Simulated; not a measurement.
# BaB2Rh2(001) (I4/mmm bulk, slab 7 Å thick): relaxation and tunnelling images, part 2 of 2

The task: relax BaB2Rh2(001) (I4/mmm bulk, slab 7 Å thick) and compute the vacuum tail of its states by energy, as an STM tip samples it.

DFT PBE, scalar-relativistic, plane waves, PAW.

### 4 Simulated images

Tersoff–Hamann simulation (s-wave tip); biases are sample biases.

Images at several biases, each described by its contrast.

| bias | height (Å) | bright/dark | brightest over |
| --- | --- | --- | --- |
| −2.00 V | 3.5 | 1.7 | top B atoms |
| −1.00 V | 3.5 | 2.8 | top B atoms |
| −0.50 V | 3.5 | 2.9 | top B atoms |
| −0.25 V | 3.5 | 2.7 | top B atoms |
| +0.25 V | 3.5 | 2.6 | top B atoms |
| +0.50 V | 3.5 | 2.7 | top B atoms |
| +1.00 V | 3.5 | 2.8 | top B atoms |
| +1.50 V | 3.5 | 4.8 | top B atoms |

The slab has states at the Fermi level, though not all of them need reach the top face. Its work function (top face) is 5.33 eV.

Constant-current image at a set point of 4.5 × 10⁻⁶ e/Å³, bias −0.25 V (filled states), over one surface cell. Columns run along a, rows up along b; exposed atoms at B (0.50, 0.50), Rh (0.00, 0.50), Rh (0.50, 0.00), B (0.00, 0.00).

Ten even steps from ' ' (0.00 pm) to '@' (41.62 pm):
```
    ....::--==++**********++==--::....  
  ....::--==++++**********++++==--::....
....::--====++****######****++====--::..
::::--====++****##########****++====--::
----====++**######%%%%%%######**++====--
++++++****##%%%%@@@@@@@@@@%%%%##****++++
++******####%%@@@@@@@@@@@@@@%%####******
******####%%%%@@@@@@@@@@@@@@%%%%####****
******####%%%%@@@@@@@@@@@@@@%%%%####****
******####%%%%@@@@@@@@@@@@@@%%%%####****
++******####%%@@@@@@@@@@@@@@%%####******
++++++****##%%%%@@@@@@@@@@%%%%##****++++
====++++**####%%%%%%%%%%%%%%####**++++==
::::--====++****##########****++====--::
....::--====++****######****++====--::..
  ....::--==++++**********++++==--::....
    ....::--==++**********++==--::....  
      ..::--==++++******++++==--::..    
```

The brightest spots lie over the top B atoms; the darkest points are over the B atoms about 1.4 Å below the slab's top atoms. The corrugation is 42 pm at a mean tip height of 3.5 Å.

Constant-current image at a set point of 4.5 × 10⁻⁶ e/Å³, bias +0.25 V (empty states), over one surface cell. Columns run along a, rows up along b; exposed atoms at B (0.50, 0.50), Rh (0.00, 0.50), Rh (0.50, 0.00), B (0.00, 0.00).

Ten even steps from '0' (0.00 pm) to '9' (39.80 pm):
```
00112345566655432110
01123455666665543211
11233456677766543321
22334566777776654332
33445667788877665443
55566788999998876655
55667789999999877665
66677889999999887766
66677889999999887766
66677889999999887766
55667789999999877665
55566788999998876655
44556678888888766554
22334566777776654332
11233456677766543321
01123455666665543211
00112345566655432110
00012345566655432100
```

The brightest spots lie over the top B atoms; the darkest points are over the B atoms about 1.4 Å below the slab's top atoms. The corrugation is 40 pm at a mean tip height of 3.5 Å.

### 5 More from the same densities

Decay of the current with height.

Near 4 Å the plane average falls as exp(−2.59 z/Å), a factor of 13 per ångström, which gives an apparent barrier of 6.4 eV (0.952 eV Å² times the slope squared). The vacuum level lies 5.33 eV above zero bias.

Shares of each window's states by atomic plane (%), top plane first:

```csv
window (eV),states,1 B,2 Rh2,3 B,4 Ba,5 B,6 Rh2,7 B
-2 to -1,10.48,14,18,15,2,15,20,16
-1 to -0.5,0.83,7,16,10,8,15,27,16
-0.5 to -0.25,1.49,13,14,15,15,13,13,15
-0.25 to +0,0.57,14,13,15,14,14,15,15
+0 to +0.25,0.75,12,11,14,15,15,15,18
+0.25 to +0.5,0.67,18,13,18,14,12,8,16
+0.5 to +1,1.00,12,11,15,18,15,12,17
+1 to +1.5,2.49,12,16,16,19,12,11,14
```

### 6 What came out

This closing draws on all 2 parts.

```
                            quantity         value
             work function, top face       5.33 eV
         gap of the slab on its mesh  none (metal)
corrugation at −0.25 V, tip 3.5 Å up         42 pm
corrugation at +0.25 V, tip 3.5 Å up         40 pm
```

At −0.25 V the brightest spots lie over the top B atoms; the darkest points are over the B atoms about 1.4 Å below the slab's top atoms. At +0.25 V the brightest spots lie over the top B atoms; the darkest points are over the B atoms about 1.4 Å below the slab's top atoms. The model has an s-wave tip and no tip-sample forces.

Run times: of two timed runs behind this (inputs of 9 atoms), the shorter needed 75 s of wall time and the longer 99 s, on one thread of Intel Xeon Platinum 8259CL (Skylake/Cascade Lake). Among them: PBE relaxation, 75 s. Launch command: `dft run input.yaml --threads 1 --pin off --max-ram 2211MiB --backend cpu --events-out ev --progress --plain --runs-dir out`. The hosts were shared, and the program was a development build.
